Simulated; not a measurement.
# GeH₄ (singlet): the correlation ladder at scale of all distances = 2.008, 6-31G

How much of the correlation energy of GeH₄ (singlet) does each wave-function method recover here?

Program: an electronic-structure code, Gaussian basis. Level of theory: 6-31G, core rule «outside noble gas», up to 14 orbitals frozen. These are calculated values, not measurements.

Plan: UHF; CCSD(T) on RHF; CCSD(T) on UHF; BCCD(T) on RHF; CISD; CCSDT(Q) on RHF; CCSDT(Q) on UHF; CCSDTQ on RHF; CASSCF and MRCISD+Q, 2 electrons in 2 orbitals; CASSCF and NEVPT2, 2 electrons in 2 orbitals; CASSCF and MRCISD+Q, 8 electrons in 8 orbitals; CASSCF and NEVPT2, 8 electrons in 8 orbitals; Full CI.

19 further runs of the same task are left out: 1 for a mislabelled method, 1 for a known fault of the program, 11 that didn't finish, 6 set aside as unsound or not needed.

## Step 1: What is computed

The geometry derives from a PBE0/def2-TZVP stationary point (not a proven minimum). All distances are scaled together. No spin-orbit coupling is included. The filled d shell of Ge may be among the frozen orbitals whatever the setting's name suggests; the logs give the count.

5 atoms, charge 0, spin multiplicity 1.

Atoms are counted from 1 here; the program's logs count them from 0.

No contacts short enough for the rule that draws bonds.

In the tables R marks a restricted determinant and U an unrestricted one; 'pair' is the active space of 2 electrons in 2 orbitals; 'valence' is the active space of 8 electrons in 8 orbitals; energies count from the table's Hartree-Fock row.

## Step 2: UHF

Contents of in.yaml:

```yaml
crystal:
  periodic: [false, false, false]
  atoms:
    - {symbol: Ge, position_ang: [0.000000, 0.000000, 0.000000]}
    - {symbol: H, position_ang: [1.775722, 1.781495, 1.779182]}
    - {symbol: H, position_ang: [-1.782875, -1.775114, 1.778408]}
    - {symbol: H, position_ang: [-1.774721, 1.776102, -1.785562]}
    - {symbol: H, position_ang: [1.781874, -1.782483, -1.772028]}
basis:
  gaussian: {orbitals: 6-31G}
magnetization: {spin_polarized: true, initial_magnetization: 0}
hamiltonian: {xc: hf}
output: {orbitals: {seedname: orbitals}}
```

On the command line:

```bash
$ dft run in.yaml --threads 1 --pin off --events-out ev --progress --plain --max-ram 2393MiB
```

What it wrote:

```text
Functional definition: HF
  name "HF"
  cite "Fock, Z. Phys. 61, 126 (1930) doi:10.1007/BF01340294"
  parent pbe
  exchange = exact_x
  correlation = 0
394 factors; integrals over basis functions are off by at most 4.5e-4 eV
mean field evaluation 1: about -56508.7100 eV, gradient 8.0e0 eV
mean field evaluation 2: about -56508.7083 eV, gradient 8.0e0 eV
mean field evaluation 4: about -56509.9357 eV, gradient 9.6e-1 eV
mean field evaluation 8: about -56509.9536 eV, gradient 1.0e-4 eV
mean field evaluation 16: about -56509.9536 eV, gradient 4.7e-5 eV
mean field evaluation 32: about -56517.3435 eV, gradient 1.4e-5 eV
mean field evaluation 64: about -56517.7857 eV, gradient 2.6e-1 eV
mean field evaluation 96: about -56517.6595 eV, gradient 3.2e-1 eV
mean field evaluation 128: about -56517.5203 eV, gradient 2.7e-1 eV
mean field evaluation 160: about -56517.0051 eV, gradient 6.6e-1 eV
mean field evaluation 192: about -56515.5353 eV, gradient 4.3e0 eV
mean field evaluation 224: about -56512.2681 eV, gradient 2.9e0 eV
mean field evaluation 256: about -56509.9536 eV, gradient 1.1e-3 eV
mean field -56517.78849037 eV, -2076.9904178882 hartree, gradient 2.1e-6 eV, S^2 2.770380; 10 other end points of the search recorded, 0 dependent functions left out
reference -56517.78849037 eV, -2076.9904178882 hartree; 18, 18 occupied and 19, 19 virtual orbitals, 394 factors
Total energy: -56517.78849037 eV, -2076.9904178882 hartree
```

Run time: 1.8 s. Hardware: 1 thread of Arm Neoverse V1, shared host.

From the report: ⟨S²⟩ of the determinant 2.770 (pure singlet: 0.00). The determinant is far from a pure spin state, so its energy mixes those of several spin states (harmless only where they are near-degenerate, as at dissociation).

The unrestricted solution breaks the spin symmetry, so the restricted determinant is unstable here.

## Step 3: CCSD(T) on RHF

Changes to in.yaml since step 2:

```diff
@@ -10,4 +10,3 @@
   gaussian: {orbitals: 6-31G}
-magnetization: {spin_polarized: true, initial_magnetization: 0}
-hamiltonian: {xc: hf}
-output: {orbitals: {seedname: orbitals}}
+magnetization: {spin_polarized: false}
+correlation: {method: ccsd_t, electrons: outside_noble_gas}
```

The command is unchanged.

What it wrote, cut to the lines that bear on the results:

```text
Functional definition: HF
  name "HF"
  cite "Fock, Z. Phys. 61, 126 (1930) doi:10.1007/BF01340294"
  parent pbe
[...]
394 factors; integrals over basis functions are off by at most 4.5e-4 eV
[...]
mean field -56509.95364110 eV, -2076.7024924881 hartree, gradient 2.4e-6 eV, S^2 0.000000; 4 other end points of the search recorded, 0 dependent functions left out; unrestricted orbitals would lower it
[...]
determinant -56509.95364110 eV, -2076.7024924881 hartree, with singles and doubles -56517.52315362 eV, -2076.9806669422 hartree
determinant -56508.08125031 eV, -2076.6336833957 hartree, with singles and doubles -56516.60862546 eV, -2076.9470586525 hartree
unrestricted determinant -56517.78849037 eV, -2076.9904178881 hartree, S^2 2.7704
14 core orbitals not correlated: weight in the atoms' cores, before any rotation towards them, 1.000 or more for the frozen orbitals, at most 0.000 for the correlated occupied ones
reference -56509.95364110 eV, -2076.7024924881 hartree; 4, 4 occupied and 19, 19 virtual orbitals, 394 factors
second order -5.18897104 eV of doubles, -0.00000000 eV of singles
cycle   1  -5.86874249 eV  change    -1.8e0 eV  update   2.6e-1
[...]
cycle  14  -7.58255987 eV  change    2.8e-6 eV  update   1.3e-6
perturbative correction -1.32693881 eV, -0.0487641018 hartree
WARN: the results are in doubt because among natural orbitals full CI differs from the method by -0.321 eV
Total energy: -56518.86313978 eV, -2077.0299105256 hartree
In doubt: among natural orbitals full CI differs from the method by -0.321 eV
```

Wall time 2.6 s (1 thread of Arm Neoverse V1, shared host).

From the report: correlation -8.9095 eV; T1 0.036; largest double amplitude 0.29. The program marks this result as in doubt; its last lines say why.

## Step 4: CCSD(T) on UHF

Changes to in.yaml since step 3:

```diff
@@ -10,3 +10,3 @@
   gaussian: {orbitals: 6-31G}
-magnetization: {spin_polarized: false}
+magnetization: {spin_polarized: true, initial_magnetization: 0}
 correlation: {method: ccsd_t, electrons: outside_noble_gas}
```

Same command.

What it wrote, cut to the lines that bear on the results:

```text
Functional definition: HF
  name "HF"
  cite "Fock, Z. Phys. 61, 126 (1930) doi:10.1007/BF01340294"
  parent pbe
[...]
394 factors; integrals over basis functions are off by at most 4.5e-4 eV
[...]
mean field -56517.78849037 eV, -2076.9904178881 hartree, gradient 2.9e-6 eV, S^2 2.770380; 26 other end points of the search recorded, 0 dependent functions left out
determinant -56517.78849037 eV, -2076.9904178881 hartree, with singles and doubles -56518.72833912 eV, -2077.0249566926 hartree
determinant -56517.47382591 eV, -2076.9788541823 hartree, with singles and doubles -56518.31694632 eV, -2077.0098382862 hartree
determinant -56517.47381244 eV, -2076.9788536874 hartree, with singles and doubles -56518.31850821 eV, -2077.0098956845 hartree
determinant -56517.34354868 eV, -2076.9740665828 hartree, with singles and doubles -56518.49765967 eV, -2077.0164793791 hartree
[...]
determinant -56515.89026714 eV, -2076.9206594712 hartree, with no singles and doubles
determinant -56515.98342921 eV, -2076.9240831142 hartree, with singles and doubles -56518.65129336 eV, -2077.0221253133 hartree
determinant -56509.95364110 eV, -2076.7024924881 hartree, with singles and doubles -56517.52327419 eV, -2076.9806713734 hartree
14 core orbitals not correlated: weight in the atoms' cores, before any rotation towards them, 1.000 or more for the frozen orbitals, at most 0.000 for the correlated occupied ones
reference -56517.78849037 eV, -2076.9904178881 hartree; 4, 4 occupied and 19, 19 virtual orbitals, 394 factors
second order -0.53538559 eV of doubles, -0.00000000 eV of singles
cycle   1  -1.07571579 eV  change    1.9e-6 eV  update   8.1e-6
[...]
cycle   4  -1.07568763 eV  change    8.0e-6 eV  update   5.6e-6
perturbative correction -0.05103896 eV, -0.0018756472 hartree
WARN: the results are in doubt because among natural orbitals full CI differs from the method by -0.132 eV
Total energy: -56518.91521696 eV, -2077.0318243265 hartree
In doubt: among natural orbitals full CI differs from the method by -0.132 eV
```

It took 27 s on 1 thread of Arm Neoverse V1, shared host.

From the report: ⟨S²⟩ of the determinant 2.770 (pure singlet: 0.00); correlation -1.1267 eV; T1 0.069; largest double amplitude 0.23. The determinant is far from a pure spin state, so its energy mixes those of several spin states (harmless only where they are near-degenerate, as at dissociation). Mind the lines of doubt at the end of the log.

## Step 5: BCCD(T) on RHF

Changes to in.yaml since step 4:

```diff
@@ -10,3 +10,3 @@
   gaussian: {orbitals: 6-31G}
-magnetization: {spin_polarized: true, initial_magnetization: 0}
-correlation: {method: ccsd_t, electrons: outside_noble_gas}
+magnetization: {spin_polarized: false}
+correlation: {method: bccd_t, electrons: outside_noble_gas}
```

The command is unchanged.

What it wrote, cut to the lines that bear on the results:

```text
Functional definition: HF
  name "HF"
  cite "Fock, Z. Phys. 61, 126 (1930) doi:10.1007/BF01340294"
  parent pbe
[...]
394 factors; integrals over basis functions are off by at most 4.5e-4 eV
[...]
mean field -56509.95364110 eV, -2076.7024924881 hartree, gradient 2.4e-6 eV, S^2 0.000000; 4 other end points of the search recorded, 0 dependent functions left out; unrestricted orbitals would lower it
[...]
determinant -56509.95364110 eV, -2076.7024924881 hartree, with singles and doubles -56517.52315362 eV, -2076.9806669422 hartree
determinant -56508.08125031 eV, -2076.6336833957 hartree, with singles and doubles -56516.60862546 eV, -2076.9470586525 hartree
unrestricted determinant -56517.78849037 eV, -2076.9904178881 hartree, S^2 2.7704
14 core orbitals not correlated: weight in the atoms' cores, before any rotation towards them, 1.000 or more for the frozen orbitals, at most 0.000 for the correlated occupied ones
reference -56509.95364110 eV, -2076.7024924881 hartree; 4, 4 occupied and 19, 19 virtual orbitals, 394 factors
second order -5.18897104 eV of doubles, -0.00000000 eV of singles
cycle   1  -5.93071243 eV  change    -1.8e0 eV  update   2.6e-1
[...]
cycle  15  -7.51457747 eV  change    3.2e-6 eV  update   8.5e-7
perturbative correction -1.45090387 eV, -0.0533197338 hartree
WARN: the results are in doubt because among natural orbitals full CI differs from the method by -0.292 eV
Total energy: -56518.91912244 eV, -2077.0319678504 hartree
In doubt: among natural orbitals full CI differs from the method by -0.292 eV
```

Wall time 2.9 s (1 thread of Arm Neoverse V1, shared host).

From the report: correlation -8.9655 eV; largest double amplitude 0.29. Mind the lines of doubt at the end of the log.

## Step 6: CISD

Changes to in.yaml since step 5:

```diff
@@ -10,3 +10,2 @@
   gaussian: {orbitals: 6-31G}
-magnetization: {spin_polarized: false}
-correlation: {method: bccd_t, electrons: outside_noble_gas}
+correlation: {active_space: {ras: {orbitals: [4, 0, 19], electrons: 8, max_holes: 2, max_particles: 2}, fixed_orbitals: true}}
```

Launched as before.

What it wrote:

```text
Functional definition: HF
  name "HF"
  cite "Fock, Z. Phys. 61, 126 (1930) doi:10.1007/BF01340294"
  parent pbe
  exchange = exact_x
  correlation = 0
394 factors; integrals over basis functions are off by at most 4.5e-4 eV
mean field evaluation 1: about -56508.7100 eV, gradient 1.1e1 eV
mean field evaluation 2: about -56508.7083 eV, gradient 1.1e1 eV
mean field evaluation 4: about -56509.9356 eV, gradient 1.4e0 eV
mean field evaluation 8: about -56509.9536 eV, gradient 6.5e-5 eV
mean field evaluation 16: about -56509.8145 eV, gradient 2.0e0 eV
mean field evaluation 32: about -56501.7115 eV, gradient 6.4e0 eV
mean field -56509.95364110 eV, -2076.7024924881 hartree, gradient 2.4e-6 eV, S^2 0.000000; 4 other end points of the search recorded, 0 dependent functions left out
reference -56509.95364110 eV, -2076.7024924881 hartree; 18, 18 occupied and 19, 19 virtual orbitals, 394 factors
state -56516.00658258 eV, -2076.9249339845 hartree
Total energy: -56516.00658258 eV, -2076.9249339845 hartree
```

It took 0.99 s on 1 thread of Arm Neoverse V1, shared host.

From the report: 2,181 determinants.

## Step 7: CCSDT(Q) on RHF

Changes to in.yaml since step 6:

```diff
@@ -10,2 +10,3 @@
   gaussian: {orbitals: 6-31G}
-correlation: {active_space: {ras: {orbitals: [4, 0, 19], electrons: 8, max_holes: 2, max_particles: 2}, fixed_orbitals: true}}
+magnetization: {spin_polarized: false}
+correlation: {method: ccsdt_q, electrons: outside_noble_gas}
```

Same command.

What it wrote, cut to the lines that bear on the results:

```text
Functional definition: HF
  name "HF"
  cite "Fock, Z. Phys. 61, 126 (1930) doi:10.1007/BF01340294"
  parent pbe
[...]
610 factors; integrals over basis functions are off by at most 4.7e-8 eV
[...]
mean field -56509.95367449 eV, -2076.7024937152 hartree, gradient 1.0e-5 eV, S^2 0.000000; 2 other end points of the search recorded, 0 dependent functions left out; unrestricted orbitals would lower it
[...]
determinant -56509.95367449 eV, -2076.7024937152 hartree, with singles and doubles -56517.52327615 eV, -2076.9806714452 hartree
determinant -56508.08129193 eV, -2076.6336849254 hartree, with singles and doubles -56516.60876240 eV, -2076.9470636850 hartree
determinant -56507.44424657 eV, -2076.6102739401 hartree, with singles and doubles -56516.76387954 eV, -2076.9527641346 hartree
unrestricted determinant -56517.78853823 eV, -2076.9904196470 hartree, S^2 2.7704
14 core orbitals not correlated: weight in the atoms' cores, before any rotation towards them, 1.000 or more for the frozen orbitals, at most 0.000 for the correlated occupied ones
reference -56509.95367449 eV, -2076.7024937152 hartree; 4, 4 occupied and 19, 19 virtual orbitals, 610 factors
second order -5.18904866 eV of doubles, -0.00000000 eV of singles
cycle   1  -5.86880775 eV  change    -1.8e0 eV  update   2.8e-1
[...]
cycle  25  -9.00664743 eV  change    2.7e-7 eV  update   6.4e-8
perturbative correction -0.29663682 eV, -0.0109012019 hartree
WARN: these amplitudes may be one of several solutions (largest doubles amplitude 0.35, level shift 1.93 eV)
Total energy: -56519.25695874 eV, -2077.0443831053 hartree
```

Run time: 4 s. Hardware: 1 thread of Arm Neoverse V1, shared host.

From the report: correlation -9.3033 eV; T1 0.045; largest double amplitude 0.35. The report flags that the cluster equations may have other roots.

## Step 8: CCSDT(Q) on UHF

Changes to in.yaml since step 7:

```diff
@@ -10,3 +10,3 @@
   gaussian: {orbitals: 6-31G}
-magnetization: {spin_polarized: false}
+magnetization: {spin_polarized: true, initial_magnetization: 0}
 correlation: {method: ccsdt_q, electrons: outside_noble_gas}
```

Launched as before.

What it wrote, cut to the lines that bear on the results:

```text
Functional definition: HF
  name "HF"
  cite "Fock, Z. Phys. 61, 126 (1930) doi:10.1007/BF01340294"
  parent pbe
[...]
610 factors; integrals over basis functions are off by at most 4.7e-8 eV
[...]
mean field -56517.78853823 eV, -2076.9904196471 hartree, gradient 2.7e-6 eV, S^2 2.770382; 28 other end points of the search recorded, 0 dependent functions left out
determinant -56517.78853823 eV, -2076.9904196471 hartree, with singles and doubles -56518.73340183 eV, -2077.0251427440 hartree
determinant -56517.47386178 eV, -2076.9788555009 hartree, with singles and doubles -56518.31704182 eV, -2077.0098417955 hartree
determinant -56517.47384814 eV, -2076.9788549996 hartree, with singles and doubles -56518.32041799 eV, -2077.0099658676 hartree
determinant -56517.34363346 eV, -2076.9740696982 hartree, with singles and doubles -56518.49803780 eV, -2077.0164932752 hartree
[...]
determinant -56515.89033147 eV, -2076.9206618352 hartree, with no singles and doubles
determinant -56515.98348678 eV, -2076.9240852299 hartree, with singles and doubles -56518.65133094 eV, -2077.0221266943 hartree
determinant -56509.95367449 eV, -2076.7024937152 hartree, with singles and doubles -56517.52339685 eV, -2076.9806758808 hartree
14 core orbitals not correlated: weight in the atoms' cores, before any rotation towards them, 1.000 or more for the frozen orbitals, at most 0.000 for the correlated occupied ones
reference -56517.78853823 eV, -2076.9904196471 hartree; 4, 4 occupied and 19, 19 virtual orbitals, 610 factors
second order -0.53542904 eV of doubles, -0.00000000 eV of singles
cycle   1  -0.69776097 eV  change   -1.6e-1 eV  update   4.8e-2
[...]
cycle  15  -1.22022523 eV  change   -4.4e-7 eV  update   2.8e-7
perturbative correction -0.02819410 eV, -0.0010361139 hartree
WARN: the results are in doubt because among natural orbitals full CI differs from the method by -0.145 eV
Total energy: -56519.03695756 eV, -2077.0362982110 hartree
In doubt: among natural orbitals full CI differs from the method by -0.145 eV
```

Run time: 49 s. Hardware: 1 thread of Arm Neoverse V1, shared host.

From the report: ⟨S²⟩ of the determinant 2.770 (pure singlet: 0.00); correlation -1.2484 eV; T1 0.099; largest double amplitude 0.28. The determinant is far from a pure spin state, so its energy mixes those of several spin states (harmless only where they are near-degenerate, as at dissociation). Mind the lines of doubt at the end of the log.

## Step 9: CCSDTQ on RHF

Changes to in.yaml since step 8:

```diff
@@ -10,3 +10,3 @@
   gaussian: {orbitals: 6-31G}
-magnetization: {spin_polarized: true, initial_magnetization: 0}
-correlation: {method: ccsdt_q, electrons: outside_noble_gas}
+magnetization: {spin_polarized: false}
+correlation: {method: ccsdtq, electrons: outside_noble_gas}
```

The command is unchanged.

What it wrote, cut to the lines that bear on the results:

```text
Functional definition: HF
  name "HF"
  cite "Fock, Z. Phys. 61, 126 (1930) doi:10.1007/BF01340294"
  parent pbe
[...]
610 factors; integrals over basis functions are off by at most 4.7e-8 eV
[...]
mean field -56509.95367449 eV, -2076.7024937152 hartree, gradient 1.0e-5 eV, S^2 0.000000; 2 other end points of the search recorded, 0 dependent functions left out; unrestricted orbitals would lower it
[...]
determinant -56509.95367449 eV, -2076.7024937152 hartree, with singles and doubles -56517.52327615 eV, -2076.9806714452 hartree
determinant -56508.08129193 eV, -2076.6336849254 hartree, with singles and doubles -56516.60876240 eV, -2076.9470636850 hartree
determinant -56507.44424657 eV, -2076.6102739401 hartree, with singles and doubles -56516.76387954 eV, -2076.9527641346 hartree
unrestricted determinant -56517.78853823 eV, -2076.9904196470 hartree, S^2 2.7704
14 core orbitals not correlated: weight in the atoms' cores, before any rotation towards them, 1.000 or more for the frozen orbitals, at most 0.000 for the correlated occupied ones
reference -56509.95367449 eV, -2076.7024937152 hartree; 4, 4 occupied and 19, 19 virtual orbitals, 610 factors
second order -5.18904866 eV of doubles, -0.00000000 eV of singles
cycle   1  -5.86880735 eV  change    -1.8e0 eV  update   2.8e-1
[...]
cycle  31  -9.23202442 eV  change   -1.3e-7 eV  update   2.2e-7
WARN: these amplitudes may be one of several solutions (largest doubles amplitude 0.37, level shift 1.93 eV)
Total energy: -56519.18569891 eV, -2077.0417643550 hartree
```

Wall time 24 s (1 thread of Arm Neoverse V1, shared host).

From the report: correlation -9.2320 eV; T1 0.047; largest double amplitude 0.37. The report flags that the cluster equations may have other roots.

## Step 10: CASSCF and MRCISD+Q, 2 electrons in 2 orbitals

Changes to in.yaml since step 9:

```diff
@@ -10,3 +10,2 @@
   gaussian: {orbitals: 6-31G}
-magnetization: {spin_polarized: false}
-correlation: {method: ccsdtq, electrons: outside_noble_gas}
+correlation: {method: fic_mrcisd_q, electrons: outside_noble_gas, active_space: {window: {electrons: 2, orbitals: 2}}}
```

Same command.

What it wrote, cut to the lines that bear on the results:

```text
Functional definition: HF
  name "HF"
  cite "Fock, Z. Phys. 61, 126 (1930) doi:10.1007/BF01340294"
  parent pbe
[...]
394 factors; integrals over basis functions are off by at most 4.5e-4 eV
[...]
mean field -56509.95364110 eV, -2076.7024924881 hartree, gradient 2.4e-6 eV, S^2 0.000000; 4 other end points of the search recorded, 0 dependent functions left out; unrestricted orbitals would lower it
reference -56509.95364110 eV, -2076.7024924881 hartree; 18, 18 occupied and 19, 19 virtual orbitals, 394 factors
state -56514.12213374 eV, -2076.8556817672 hartree
contracted CI cycle   1: correlation 0.00000000 eV, 0.0000000000 hartree, residual 8.63e0 eV
contracted CI cycle   2: correlation -3.34968041 eV, -0.1230984847 hartree, residual 3.20e0 eV
contracted CI cycle   3: correlation -3.79243528 eV, -0.1393694258 hartree, residual 1.26e0 eV
[...]
contracted CI cycle   7: correlation -3.86769148 eV, -0.1421350405 hartree, residual 1.50e-1 eV
contracted CI cycle   8: correlation -3.86864274 eV, -0.1421699983 hartree, residual 6.22e-2 eV
contracted CI cycle   9: correlation -3.86879035 eV, -0.1421754229 hartree, residual 2.95e-2 eV
contracted CI cycle  10: correlation -3.86881996 eV, -0.1421765112 hartree, residual 1.41e-2 eV
contracted CI cycle  11: correlation -3.86882679 eV, -0.1421767622 hartree, residual 6.64e-3 eV
contracted CI cycle  12: correlation -3.86882827 eV, -0.1421768166 hartree, residual 3.35e-3 eV
contracted CI cycle  13: correlation -3.86882871 eV, -0.1421768327 hartree, residual 1.88e-3 eV
contracted CI cycle  14: correlation -3.86882882 eV, -0.1421768366 hartree, residual 7.69e-4 eV
contracted CI cycle  15: correlation -3.86882884 eV, -0.1421768373 hartree, residual 3.69e-4 eV
state -56514.12213374 eV, -2076.8556817672 hartree; corrected -56519.59751931 eV, -2077.0568984755 hartree
Total energy: -56519.59751931 eV, -2077.0568984755 hartree
```

Wall time 0.96 s (1 thread of Arm Neoverse V1, shared host).

From the report: 4 determinants; active occupations 1.05, 0.95.

(Continued in part 2 of 2.)
